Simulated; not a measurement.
# Ta3Ru: the cost of one run

Computed with an electronic-structure code (DFT PBE, scalar-relativistic, plane waves, PAW, unless a step's input says otherwise).

## Step 1: The starting structure

The structure is orthorhombic, space group Cmmm (No. 65). Conventional cell: a = 3.338 Å, b = 4.685 Å, c = 8.814 Å, α = 90.00°, β = 90.00°, γ = 90.00°. Ta (site symmetry mm2) is surrounded by 2 Ru at 2.67 Å and 6 Ta at 2.86 to 2.88 Å. Ta (site symmetry mmm) is surrounded by 8 Ta at 2.86 to 2.88 Å. Ru (site symmetry mmm) has 4 Ta at 2.67 Å and 4 Ru at 2.88 Å as nearest neighbours.

Structure file:

```cif
data_structure
_symmetry_space_group_name_H-M 'P 1'
_symmetry_Int_Tables_number 1
_cell_length_a 2.8762
_cell_length_b 2.8762
_cell_length_c 8.8142
_cell_angle_alpha 90.000
_cell_angle_beta 90.000
_cell_angle_gamma 109.054
_cell_volume 68.92
loop_
_atom_site_label
_atom_site_type_symbol
_atom_site_fract_x
_atom_site_fract_y
_atom_site_fract_z
_atom_site_occupancy
Ta1 Ta 0.50000 0.50000 0.76388 1
Ta2 Ta 0.00000 0.00000 0.50000 1
Ta3 Ta 0.50000 0.50000 0.23612 1
Ru1 Ru 0.00000 0.00000 0.00000 1
```

The start is a polymorph listed in a database, not an invented cell.

## Step 2: A first look at the guess

input.yaml reads:

```yaml
crystal:
  lattice:
    - [1.66909003, -2.34231091, 0.0]
    - [1.66909003, 2.34231091, 0.0]
    - [0.0, 0.0, 8.81419754]
  atoms:
    - { symbol: Ta, position: [0.5, 0.5, 0.76388401] }
    - { symbol: Ta, position: [0.0, 0.0, 0.5] }
    - { symbol: Ta, position: [0.5, 0.5, 0.23611599] }
    - { symbol: Ru, position: [0.0, 0.0, 0.0] }
basis:
  ecutwfc: 420
kpoints:
  mp_grid: { grid: [6, 6, 2] }
hamiltonian:
  xc: pbe
scf:
  occupations: { method: gaussian, width: 0.1 }
  lower_state_search: "off"
output:
  forces: true
  stress: true
  eigenvalues: true
```

Command:

```sh
$ dft run input.yaml --threads 1 --pin off --max-ram 2560MiB --backend cpu --events-out ev --progress --plain --runs-dir out
```

What time and memory should one allow on 1 thread of Intel Xeon 6975P-C (Granite Rapids), shared host?

About 1.4 s, with a peak of 0.42 GiB.
